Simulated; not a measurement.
# The series with 54 electrons, Xe to Og⁶⁴⁺

An exercise on one series of results from a longer session: the logs are not shown, and one member is left open.

Method: Dirac Kohn-Sham, PBE, spin-unpolarised, spherical densities, finite nucleus. Code: a radial shooting solver on a logarithmic mesh, Libxc functionals.

## What is computed

- electrons: 54
- ions: Xe, Sm⁸⁺, Yb¹⁶⁺, Pt²⁴⁺, Rn³²⁺, Pu⁴⁰⁺, No⁴⁸⁺, Ds⁵⁶⁺, Og⁶⁴⁺
- configuration: [Xe]

The outer shells:

[Xe]
```
[Kr] core
4d [↑↓][↑↓][↑↓][↑↓][↑↓]
5s [↑↓]
5p [↑↓][↑↓][↑↓]
```

Set-up of the first run:

The run's settings:

```text
Z 54
configuration [Xe]
relativity Dirac
functional pbe,pbe
spin unpolarised
j_filling energy
nucleus finite rms 4.7859 fm
c 137.035999084
```

Steps of the session up to this table: Xe; Sm⁸⁺; Yb¹⁶⁺; Pt²⁴⁺; Rn³²⁺; Pu⁴⁰⁺; No⁴⁸⁺; Ds⁵⁶⁺; Og⁶⁴⁺.

One of the session's tables, all rows but one given; the rest of the session is left out.

| ion | E (hartree) | ε(4d3/2) (eV) | ε(4d5/2) (eV) | ε(5s1/2) (eV) | ε(5p1/2) (eV) |
| --- | --- | --- | --- | --- | --- |
| Xe | -7450.00514 | -60.491 | -58.506 | -19.713 | -9.086 |
| Sm⁸⁺ | -10416.3355 | -285.89 | -280.56 | -161.74 | -139.33 |
| Yb¹⁶⁺ | -13967.6382 | -636.64 | -625.16 | -391.68 | -357.22 |
| Pt²⁴⁺ | -18144.6854 | -1104.7 | -1083.1 | -706.19 | -659.05 |
| Rn³²⁺ | -23003.6669 | -1689.3 | -1652.1 | -1108.7 | -1048.0 |
| Pu⁴⁰⁺ | ? | ? | ? | ? | ? |
| No⁴⁸⁺ | -35114.6933 | -3212.6 | -3120.4 | -2206.6 | -2115.9 |
| Ds⁵⁶⁺ | -42639.6951 | -4155.2 | -4019.4 | -2925.8 | -2819.6 |
| Og⁶⁴⁺ | -51451.2292 | -5221.6 | -5027.8 | -3783.7 | -3665.0 |

Q: Estimate the row for Pu⁴⁰⁺ from the others.

**Answer.** E (hartree): -28622.8266; ε(4d3/2) (eV): -2391.4; ε(4d5/2) (eV): -2331.3; ε(5s1/2) (eV): -1605.6; ε(5p1/2) (eV): -1530.4. In the column «E (hartree)» it lies between No⁴⁸⁺ (-35114.6933) and Rn³²⁺ (-23003.6669).

**Reading.** From Xe to Og⁶⁴⁺ the 5p3/2 level deepens by a factor 405 and shrinks by a factor 5.80. The order of these tabulated levels, which need not hold every outer shell, does not change along the series. The configuration is held, so it need not be the ground state of every ion.

Run times: 9 timed runs behind this needed 0.16 to 0.18 s of wall time each (median 0.17 s), on one thread (processor not recorded).
